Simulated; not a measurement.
# MgSn5 (R32): comparison of functionals at one structure

How far apart do the functionals lie for MgSn5 (R32) at one structure? A script is to give a comparison of functionals at one structure; the system is MgSn5 (R32).

All numbers are computed with the Python package of the program. The levels of theory stand in the script.

## 1. Starting point

The structure is trigonal, space group R32 (No. 155). The conventional cell has a = 5.688 Å, b = 5.688 Å, c = 16.693 Å, α = 90.00°, β = 90.00°, γ = 120.00°. Mg (site symmetry 32) is surrounded by 12 Sn at 3.28 to 3.36 Å. Around Sn (site symmetry 2) lie 10 Sn at 3.25 to 3.38 Å and 2 Mg at 3.36 Å. Sn (site symmetry 3) has 3 Mg at 3.28 Å and 9 Sn at 3.28 to 3.38 Å in its first shell of neighbours.

The script holds or builds the structure itself.

## 2. The script

File run_xc.py:

```python
'''One structure of MgSn5 under several functionals.'''

import csv
import warnings

import dft as az

warnings.simplefilter('ignore', az.DeckWarning)

xtal = (
    az.Lattice.of((2.84378, 1.64186, 5.56425), (-2.84378, 1.64186, 5.56425), (0.0, -3.28372, 5.56425))
    .atom('Mg', (0.5, 0.5, 0.5))
    .atom('Sn', (0.66053, 0.33947, 0.0))
    .atom('Sn', (0.16639, 0.16639, 0.16639))
    .atom('Sn', (0.0, 0.66053, 0.33947))
    .atom('Sn', (0.33947, 0.0, 0.66053))
    .atom('Sn', (0.83361, 0.83361, 0.83361))
)

calculation = xtal.calculation()
calculation = calculation.basis(18 * az.Ha)
calculation = calculation.kpoints(spacing=0.29).occupations('cold', width=0.1)
calculation = calculation.stress()

rows = []
for value in ['pbesol', 'lda', 'blyp']:
    data = calculation.functional(value).run(threads=1).report
    rows.append((value, data['free_energy_ev'] / len(data['lattice']['sites']), data['n_iterations'], sum(data['stress_gpa'][i][i] for i in range(3)) / 3, data['n_kpoints']))

with open('xc.csv', 'w', newline='') as handle:
    writer = csv.writer(handle)
    writer.writerow(['functional', 'F/atom (eV)', 'iterations', 'P (GPa)', 'k-points'])
    writer.writerows([round(v, 5) if isinstance(v, float) else v for v in row] for row in rows)
print(open('xc.csv').read())
```

## 3. The run

Launch:

```console
$ python run_xc.py
```

The log of the run:

```text
functional,F/atom (eV),iterations,P (GPa),k-points
pbesol,-5276.83286,7,-1.00529,19
lda,-5216.53082,6,-2.36911,19
blyp,-5354.74952,7,5.57034,19
```

It took 37 s on 1 thread of Arm Neoverse V2, shared host; peak memory 0.51 GiB.

## 4. Run by run

From the records of these 3 runs:

```
run  functional  energy (eV/atom)  pressure (GPa)  SCF cycles  CPU time (s)
  1      pbesol        -5276.8329           -1.01           7            12
  2         lda        -5216.5308           -2.37           6            12
  3        blyp        -5354.7495            5.57           7            12
```

Energies are free energies F = E - TS of the smeared occupations. Totals hang on method, basis and potentials, so only like runs compare.

## 5. Outcome

| quantity | value |
| --- | --- |
| runs compared | 3 |
| pressure at this cell | -2.4 (lda) to 5.6 GPa (blyp) |

What this shows: From lowest to highest: LDA (-2.4 GPa), PBEsol (-1.0 GPa) and BLYP (5.6 GPa). At a fixed cell a lower pressure usually means a smaller equilibrium volume, so LDA prefers the smallest cell and BLYP the largest. What to keep in mind:
- For a metal this k-point mesh is coarse: on a finer one energies can move by several to tens of meV an atom and pressures by half a GPa or more, differences at one mesh by less.
- Pressure is positive in compression.
- The structure comes from a database of computed cells and needn't be a stable or known phase.
- Total energies of different functionals can't be compared; pressures, moments and gaps at this one structure can.
